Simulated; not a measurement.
# BaSrYWO6: bonding charge in real space, part 2 of 4

For BaSrYWO6 at its listed geometry, this session asks how the density differs from that of free atoms, which states sit where, how the functional moves the density, how charge passes between sublattices and how compression changes the bonding charge.

DFT PBE+U, scalar-relativistic, plane waves, PAW. Earlier steps stand in the parts before.

### 4 Energy-resolved densities and projections

The windows are set from the levels of the base run, in eV from its Fermi level.

Contents of input.yaml:

```yaml
crystal:
  lattice:
    - [0.0, 4.23441905, 4.23441905]
    - [4.23441905, 0.0, 4.23441905]
    - [4.23441905, 4.23441905, 0.0]
  atoms:
    - { symbol: Ba, position: [0.25, 0.25, 0.25] }
    - { symbol: Sr, position: [0.75, 0.75, 0.75] }
    - { symbol: "Y", position: [0.5, 0.5, 0.5], spin: 0.01 }
    - { symbol: W, position: [0.0, 0.0, 0.0], spin: 0.49 }
    - { symbol: O, position: [0.76392592, 0.23607408, 0.23607408] }
    - { symbol: O, position: [0.23607408, 0.76392592, 0.76392592] }
    - { symbol: O, position: [0.76392592, 0.76392592, 0.23607408] }
    - { symbol: O, position: [0.23607408, 0.23607408, 0.76392592] }
    - { symbol: O, position: [0.23607408, 0.76392592, 0.23607408] }
    - { symbol: O, position: [0.76392592, 0.23607408, 0.76392592] }
magnetization:
  spin_polarized: true
basis:
  ecutwfc: 420
  fft_grid_basis: typed
kpoints:
  mp_grid: { grid: [6, 6, 6] }
hamiltonian:
  xc: pbe
  hubbard: { sites: [{ species: W, l: d, u_eff: 6.2 }] }
  pseudopotentials: { kind: paw }
scf:
  occupations: { method: gaussian, width: 0.05 }
  n_extra_bands: 12
output:
  forces: true
  stress: false
  eigenvalues: true
  bader: false
  write_density: false
  volumetric_format: npy
  populations: true
  band_densities:
    - { e_range: [-1.27, -0.66] }
    - { e_range: [0.66, 1.27] }
    - { e_range: [-1.55, -0.64] }
    - { e_range: [-6.57, -2.18] }
    - { e_range: [-7.38, -7.01] }
    - { e_range: [-13.0, -12.5] }
  dos:
    e_range: [-30, 8]
    de: 0.02
    method: { smearing: { sigma: 0.03, scheme: gaussian } }
    projected: { site_lists: { Ba: [Ba], O: [O], Sr: [Sr], W: [W], "Y": ["Y"] } }
checkpoint:
  read: start.run
  write: ck
  compress: false
  write_wavefunctions: false
  write_every: 100000
```

The run is started by

```console
> dft run input.yaml --threads 2 --pin off --max-ram 4096MiB --backend cpu --events-out ev --progress --plain --runs-dir out
```

The program printed:

```text
Warning: checkpoint.read: spin seed differs: saved c546335462f5…, current 284ec0dca47c…; the loaded state replaces the seed-built initial guess (but the starting_ns of a DFT+U solve that opens without the state's occupation matrices), so the run may converge into the producing seed's basin, or, where the symmetry group that follows from this deck's starting moments and starting_ns does not hold the saved magnetisation, lose that magnetisation at its first build. Where atoms have moved since the state was saved, this difference can also decide whether moments are moved with them. A self-consistent run of this deck without the state starts from its starting moments and, under a DFT+U term, its starting_ns
checkpoint.read: the saved state is not known to keep all of this run's symmetry; the run is made under 6 of its 24 symmetry operations, on 32 k-points of its mesh in the place of 16
Warning: RAYON_NUM_THREADS=2 ignored (pool sized by the plan → 2); use --threads N
Ba: projections on atomic orbitals take those of the free atom [Kr 4d10] 5s2 5p6 6s2, of charge +0.00 (hamiltonian.pseudopotentials.projection_atoms); the dataset's partial waves leave at most 9.7e-6 of an orbital's norm unspanned inside its sphere
Sr: projections on atomic orbitals take those of the free atom [Ar 3d10] 4s2 4p6 5s2, of charge +0.00 (hamiltonian.pseudopotentials.projection_atoms); the dataset's partial waves leave at most 2.8e-6 of an orbital's norm unspanned inside its sphere
Y: projections on atomic orbitals take those of the free atom [Ar 3d10] 4s2 4p6 4d1 5s2, of charge +0.00 (hamiltonian.pseudopotentials.projection_atoms); the dataset's partial waves leave at most 3.7e-6 of an orbital's norm unspanned inside its sphere
W: projections on atomic orbitals take those of the free atom [Kr 4d10 4f14] 5s2 5p6 5d4 6s2, of charge +0.00 (hamiltonian.pseudopotentials.projection_atoms); the dataset's partial waves leave at most 6.5e-5 of an orbital's norm unspanned inside its sphere
O: projections on atomic orbitals take those of the free atom [He] 2s2 2p4, of charge +0.00 (hamiltonian.pseudopotentials.projection_atoms); the dataset's partial waves leave at most 1.9e-8 of an orbital's norm unspanned inside its sphere
scf.n_extra_bands = 12 over 41 filled bands (N_el = 81.0): the run solves 53 bands
Engine: dft, aarch64-unknown-linux-gnu
Pseudopotentials: kind: paw
Pseudopotential: Ba, paw, valence charge 10, recommended cutoff 420 eV (normal), Ba.paw
Pseudopotential: Sr, paw, valence charge 10, recommended cutoff 420 eV (normal), Sr.paw
Pseudopotential: Y, paw, valence charge 11, recommended cutoff 420 eV (normal), Y.paw
Pseudopotential: W, paw, valence charge 14, recommended cutoff 420 eV (normal), W.paw
Pseudopotential: O, paw, valence charge 6, recommended cutoff 420 eV (normal), O.paw
Functional definition: PBE
  parameter kappa = 0.804
  parameter beta = 0.06672455060314922
  exchange = pbe_x(kappa = kappa, mu = beta*pi^2/3)
  correlation = pbe_c(beta = beta)
Crystal: 10 atoms, lattice volume = 151.849 Å³
Basis set: ecut = 420 eV, 2975 PW (Γ), exchange–correlation on 90×90×90 points (8 copies of the dense FFT grid, shifted against one another)
Bands: 53, of which v1, the nominal top of the filled ones, is band 41 counted from 1 (40 counted from 0)
Symmetry: 6 space group operations
k-points: 32 of 216 (time reversal used)
Non-local potential: Ba, projectors of the file, l = 0: 3, l = 1: 2, l = 2: 2, l = 3: 2
Non-local potential: Sr, projectors of the file, l = 0: 3, l = 1: 2, l = 2: 2
Non-local potential: Y, projectors of the file, l = 0: 3, l = 1: 2, l = 2: 2, l = 3: 1
Non-local potential: W, projectors of the file, l = 0: 3, l = 1: 2, l = 2: 2, l = 3: 1
Non-local potential: O, projectors of the file, l = 0: 2, l = 1: 2, l = 2: 1
PAW form: soft (Blöchl's): semilocal exchange-correlation on the pseudo side does not see the compensation charge
PAW one-centre angular grid: Ba, 194 points (default); XC on 64 Gauss nodes
PAW one-centre angular grid: Sr, 110 points (default); XC on 64 Gauss nodes
PAW one-centre angular grid: Y, 590 points (default); XC on 64 Gauss nodes
PAW one-centre angular grid: W, 590 points (default); XC on 64 Gauss nodes
PAW one-centre angular grid: O, 110 points (default); XC on 64 Gauss nodes
Initial density: read from a saved state, or passed on in memory by an earlier SCF of this step, an earlier step, the calling program or the single point that the run made first
Stability of the state it starts from, as read at its close in the collinear treatment: not read negative (lowest Ritz value 0.48 of the free energy's curvature over one without interaction, by its minimisation under the symmetry group of the SCF that read it); nothing settles its magnetic order
Starting moments: Σ|m| = 0.5 μB on 2 of 10 sites; this step starts from the density that it was given
Initial wavefunctions: pseudopotential atomic-orbital guess
Functional: x = pbe(κ = 0.804, μ = 0.2195149727645171), c = pbe(β = 0.06672455060314922)
iter 1 solved again at ethr=3.10e-6 eV; its pass at ethr=3.10e-3 eV (dr2=2.51e-3 eV) is discarded
SCF iter   1: F=—  HF=-27138.804821 eV  |F-HF|=—  |Δ(HF+E_count)|=         —  Δρ=8.74e-7 (↑5.33e-7 ↓8.74e-7)  dr2=3.10e-9  dr2_m=1.72e-10  M=1.000 μB ∫|m|=1.132 μB  β_m=0.30  ethr=3.10e-6  ⟨swp⟩=3.1  Hψ=27494  notcnv=0
eigensolver tolerance schedule: the retry pair's looser diagonalisation over-reported the residual by 808615.23 of it (diagonalisation noise at an unbounded share of the residual, at the tolerance the schedule requests for it); recorded, not acted on — ethr = c·dr2/N_el stays at c = 1.0e-1
preconditioner: auto → Resta (q_TF=auto, 2.457 Å⁻¹)  ε∞=4.0  [insulator: Δε(μ)=1.339 eV  Ē_g=14.165 eV  σ=0.050 eV  W_gap=1.00  n_scr=26 (ndim 8)  ℏωp=24.7 eV  f_vac=0.002  D(μ)=0.00/eV (n_scr^D=0)  ε∞_Penn≈4.0]
spin=Collinear: Resta preconditioning applied to the charge; magnetization (m = ρ↑ − ρ↓) channel mixes plain (no charge-response kernel on spin).
SCF iter   2: F=—  HF=-27138.804962 eV  |F-HF|=—  |Δ(HF+E_count)|=   1.41e-4  Δρ=8.40e-7 (↑8.40e-7 ↓5.24e-7)  dr2=2.29e-9  dr2_m=1.15e-10  M=1.000 μB ∫|m|=1.132 μB  β_m=0.25  ethr=3.83e-12  ⟨swp⟩=11.2  Hψ=20267  notcnv=0
SCF iter   3: F=-27138.804962 eV  HF=-27138.804962 eV  |F-HF|=7.24e-10  |Δ(HF+E_count)|=  2.87e-10  Δρ=5.80e-7 (↑5.80e-7 ↓3.62e-7)  dr2=1.02e-9  dr2_m=9.49e-11  M=1.000 μB ∫|m|=1.132 μB  ethr=2.83e-12  ⟨swp⟩=1.6  Hψ=7147  notcnv=0
SCF 1 converged in 3 iterations: F = -27138.804962 eV  dr2 = 1.02e-9
Symmetry: 2 space group operations
k-points: 68 of 216 (time reversal used)
Initial wavefunctions: those read from a saved state, or passed on in memory by an earlier step or the calling program
iter 1 solved again at ethr=1.32e-12 eV; its pass at ethr=1.23e-6 eV (dr2=1.07e-9 eV) is discarded
SCF iter   1: F=—  HF=-27138.804962 eV  |F-HF|=—  |Δ(HF+E_count)|=         —  Δρ=5.89e-7 (↑5.89e-7 ↓3.66e-7)  dr2=1.06e-9  dr2_m=9.48e-11  M=1.000 μB ∫|m|=1.132 μB  ethr=1.32e-12  ⟨swp⟩=1.0  Hψ=29124  notcnv=0
spin=Collinear: Resta preconditioning applied to the charge; magnetization (m = ρ↑ − ρ↓) channel mixes plain (no charge-response kernel on spin).
SCF iter   2: F=—  HF=-27138.804944 eV  |F-HF|=—  |Δ(HF+E_count)|=   1.78e-5  Δρ=7.25e-5 (↑7.25e-5 ↓6.39e-5)  dr2=2.57e-5  dr2_m=1.65e-7  M=1.000 μB ∫|m|=1.132 μB  ethr=1.23e-6  ⟨swp⟩=1.1  Hψ=21207  notcnv=0
SCF iter   3: F=—  HF=-27138.804943 eV  |F-HF|=—  |Δ(HF+E_count)|=   1.00e-6  Δρ=1.50e-5 (↑1.50e-5 ↓1.16e-5)  dr2=6.16e-7  dr2_m=5.33e-8  M=1.000 μB ∫|m|=1.132 μB  ethr=3.75e-8  ⟨swp⟩=1.8  Hψ=18156  notcnv=0
SCF iter   4: F=-27138.804962 eV  HF=-27138.804962 eV  |F-HF|=9.44e-9  |Δ(HF+E_count)|=   1.88e-5  Δρ=1.02e-6 (↑9.14e-7 ↓1.02e-6)  dr2=1.14e-8  dr2_m=2.81e-10  M=1.000 μB ∫|m|=1.132 μB  ethr=1.23e-10  ⟨swp⟩=1.6  Hψ=15411  notcnv=0
an SCF along what the orbitals of the run's state read of its open shells (or to have them read: on a GPU, or by another smearing), with 22 of the crystal's symmetry operations given up (68 k-points in place of 16), reached no lower state that the run goes on to. This is no proof of a minimum
SCF converged after 3 iterations
Magnetization: 1.0000 μB (41.0000 up, 40.0000 down)
Absolute magnetization: 1.1380 μB (∫|ρ↑−ρ↓|, with the PAW one-centre terms)
Spin contamination: 0.0092 ħ² per cell (⟨S²⟩ above its minimum at these occupations)
Per-site moments (μB) at R_I (Å): [(0.004561785888578546, 1.2360596282522307), (0.004640033071472426, 1.2360596282522307), (0.007665528820140538, 0.9219976783353401), (0.4882220297392573, 0.8247001797896595), (-0.0015766072780909288, 0.8247001797896597), (0.001475124162790648, 0.8247001797896595), (0.00147512416279066, 0.8247001797896595), (-0.0015766072780909537, 0.8247001797896597), (0.0014751241627906854, 0.8247001797896597), (-0.0015766072780909863, 0.8247001797896595)]
Free energy (F): -27138.804962 eV
Harris-Foulkes:  -27138.804962 eV  (|F-HF|=7.24e-10)
Internal energy: -27138.804962 eV  (E = F + TS)
E sigma→0 (E₀):  -27138.804962 eV
Fermi energy:    11.228932 eV
--- Per-component energies (eV) ---
  E_band       = -386.414230
  E_kinetic    = 2217.601819
  E_local      = -4653.156462  (includes V_loc(G=0)·N_el)
  E_nonlocal   = 592.995281
  E_hartree    = 1613.604614
  E_xc         = -1228.058453
  E_vxc        = -1305.005352  (∫ρ·V_xc dr)
  E_hubbard    = 5.914990  (on-site DFT+U / exact-exchange correction)
  E_vhub       = 0.290613  (the Hubbard potential's part of the band-sum identity)
  E_paw        = -20254.728899  (= ΣΔE_a)
  E_vpaw       = -466.364840  (= ΣTr[D̂ρ^β])
  E_aug_tail   = 0.014553  (compensation charges beyond the density's cutoff)
  E_ewald      = -5432.992405
  E_smearing   = -0.000000  (= −TS)
  E_closure    = 0.000000  (closes the sum)
  Σ components = -27138.804962   (vs F -27138.804962, Δ=0.00e0)
--- Forces (eV/Å), atoms counted from 1 ---
  atom   1  Ba     0.03580557    -0.03580557     0.03580557
  atom   2  Sr    -0.02138405     0.02138405    -0.02138405
  atom   3  Y      0.01215240    -0.01215240     0.01215240
  atom   4  W     -0.01522714     0.01522714    -0.01522714
  atom   5  O     -0.07162640     0.14294668    -0.14294668
  atom   6  O      0.02223211    -0.16197401     0.16197401
  atom   7  O      0.16197401    -0.16197401     0.02223211
  atom   8  O     -0.14294668     0.14294668    -0.07162640
  atom   9  O      0.16197401    -0.02223211     0.16197401
  atom  10  O     -0.14294668     0.07162640    -0.14294668
  max |Σ_I F_I| component: 7.15e-6 eV/Å
--- Band table (eV; the first three rows and the last of 64) ---
  k-point 0 ↑: bands = ["-65.4440", "-30.4524", "-29.7955", "-29.7955", "-29.4384", "-24.7306", "-16.3013", "-10.9648", "-10.9648", "-10.9533", "-7.8027", "-7.1467", "-7.1467", "-6.7374", "-6.7374", "-6.7328", "-6.3013", "-6.3013", "-6.2910", "-1.7380", "-1.7054", "-1.7054", "4.1937", "4.6872", "4.8919", "4.8919", "5.8267", "5.8267", "7.0855", "7.0855", "7.1130", "8.0105", "8.0323", "8.0323", "8.5629", "8.5935", "8.5935", "8.9840", "8.9984", "8.9984", "9.7137", "11.8974", "11.8974", "13.6270", "13.7677", "13.7677", "14.8918", "14.8918", "14.9181", "15.3065", "15.5659", "15.5659", "16.0342"]
  k-point 1 ↑: bands = ["-65.4440", "-30.4524", "-29.7955", "-29.7955", "-29.4384", "-24.7303", "-16.2998", "-10.9756", "-10.9675", "-10.9569", "-7.7572", "-7.1177", "-7.1163", "-6.7704", "-6.7312", "-6.7264", "-6.3386", "-6.3346", "-6.3285", "-1.7076", "-1.6815", "-1.6164", "4.1764", "4.8596", "5.0238", "5.0248", "5.7650", "5.8601", "6.8547", "7.0058", "7.0314", "7.7616", "7.7853", "8.0829", "8.2389", "8.4057", "8.4349", "8.8487", "8.8603", "8.9324", "9.9694", "12.0810", "12.1195", "14.0378", "14.0462", "14.0585", "14.8772", "15.0056", "15.0216", "15.4572", "15.6159", "15.7819", "16.3265"]
  k-point 2 ↑: bands = ["-65.4440", "-30.4525", "-29.7955", "-29.7955", "-29.4384", "-24.7297", "-16.2969", "-10.9986", "-10.9731", "-10.9632", "-7.6109", "-7.0505", "-7.0453", "-6.9538", "-6.7174", "-6.7118", "-6.4235", "-6.4186", "-6.3324", "-1.6505", "-1.6333", "-1.4272", "4.1385", "5.2657", "5.3641", "5.3705", "5.7325", "5.9478", "6.3410", "6.7508", "6.7806", "7.3201", "7.3500", "7.5317", "8.1736", "8.1849", "8.2265", "8.5800", "8.5862", "8.7683", "10.3446", "12.4752", "12.5132", "14.6596", "14.7451", "14.7683", "15.0146", "15.0149", "15.0542", "15.8904", "15.9575", "16.0953", "16.7702"]
  k-point 31 ↓: bands = ["-65.0248", "-30.4419", "-29.3799", "-29.3798", "-28.5924", "-24.7250", "-16.2883", "-10.9862", "-10.9590", "-10.9437", "-7.7141", "-7.3807", "-6.9980", "-6.8526", "-6.8143", "-6.5262", "-6.3901", "-6.3332", "-6.1463", "-1.5147", "-1.4670", "-1.3785", "5.0413", "5.0579", "5.6705", "5.7669", "5.9191", "6.3641", "6.4331", "6.8309", "6.8619", "7.3254", "7.5024", "7.7543", "7.9579", "7.9845", "8.0198", "8.0720", "8.5404", "8.6035", "13.1876", "13.4157", "14.2765", "15.1953", "15.3160", "15.3979", "15.6407", "15.8518", "15.9228", "15.9733", "16.1023", "16.2485", "16.6868"]
Occupation matrices written to <dir>
--- Löwdin populations: 10 sites ---
  site symbol       q [e]    m [muB]
     0     Ba      8.2003     0.0061
     1     Sr      8.2539     0.0081
     2      Y     10.2006     0.0447
     3      W     12.2184     0.9026
     4      O      6.8978    -0.0011
     5      O      6.8991     0.0021
     6      O      6.8991     0.0021
     7      O      6.8978    -0.0011
     8      O      6.8991     0.0021
     9      O      6.8978    -0.0011
  spilling = 0.009088 (of n_electrons = 81.000000)
--- Band densities, each state counted as filled ---
  window                                       electrons  max residual (eV)  cut levels
  e_range: [-1.27, -0.66]            0.986111 + 0.000000             2.5e-6           0
  e_range: [0.66, 1.27]              0.513889 + 0.037037             1.7e-4           0
  e_range: [-1.55, -0.64]            1.000000 + 0.000000             2.5e-6           0
  e_range: [-6.57, -2.18]          17.000000 + 18.000000             4.7e-6           0
  e_range: [-7.38, -7.01]            1.000000 + 0.000000             1.7e-6           0
  e_range: [-13, -12.5]              3.000000 + 3.000000             8.2e-7           0
```

It took 6 min on 2 threads of Arm Neoverse N1, shared host; peak memory 2.7 GiB.

| window (eV from the valence-band maximum) | what it holds | electrons a cell | main Löwdin character |
| --- | --- | --- | --- |
| −12.3 to −11.8 eV | a separate group of bands | 6.00 | Ba 5p (95 %) |
| −6.71 to −6.34 eV | a separate group of bands | 1.00 | W 5d (55 %) and O 2p (40 %) |
| −5.9 to −1.5 eV | a separate group of bands | 35.00 | O 2p (85 %) |
| −0.9 to 0.0 eV | the whole upper valence band | 1.00 | O 2p (55 %) and W 5d (40 %) |
| −0.6 to 0.0 eV | the top of the valence band | 0.99 | O 2p (55 %) and W 5d (40 %) |
| +1.3 to +1.9 eV | the bottom of the conduction band | 0.55 | W 5d (65 %), O 2p (20 %) and Y 4d (15 %) |

Density of the top of the valence band, scaled to one electron a cell, in a lattice plane of the grid's cell (edges 5.99 and 5.99 Å, at 0.236 of the third edge), which holds Ba and O.

Ten even steps from '0' (0.09 × 10⁻³ per Å³) to '9' (97.31 × 10⁻³ per Å³):
```
200000000000000000003786
410000000000000000001588
310110000000000001100135
100144321000000013641001
000025873100000025973000
000001143100000012431000
000000001100000000110000
000000000000000000000000
000000000000000000000000
000000000000000000000000
000000000000000000000000
000000000000000011000000
000000000000000012200000
000000000000000015620000
000000000000000002840000
000000000000000001452000
000000000000000000132000
000000000000000000000000
000000000000000000000100
000000000000000000013432
```
Columns run along the first of these edges and rows up along the second, over one cell in 24 and 20 even steps from the bottom left corner. Atoms in the plane (fractional): Ba at (0.25, 0.25), O at (0.76, 0.24), O at (0.24, 0.76), O at (0.76, 0.76).

Löwdin projections on the PAW files' atomic orbitals give O 2p (55 %) and W 5d (40 %). In space (atomic cells sized by Bader volumes) the density divides as O about 60 %, W about 35 %, Ba little, Y little and Sr little. It nearly vanishes midway along O–W contacts. It nearly vanishes midway along O–Y contacts. Its net spin polarisation is +100 % (up less down). The states are tightly held on the atoms.

(Continued in part 3 of 4.)
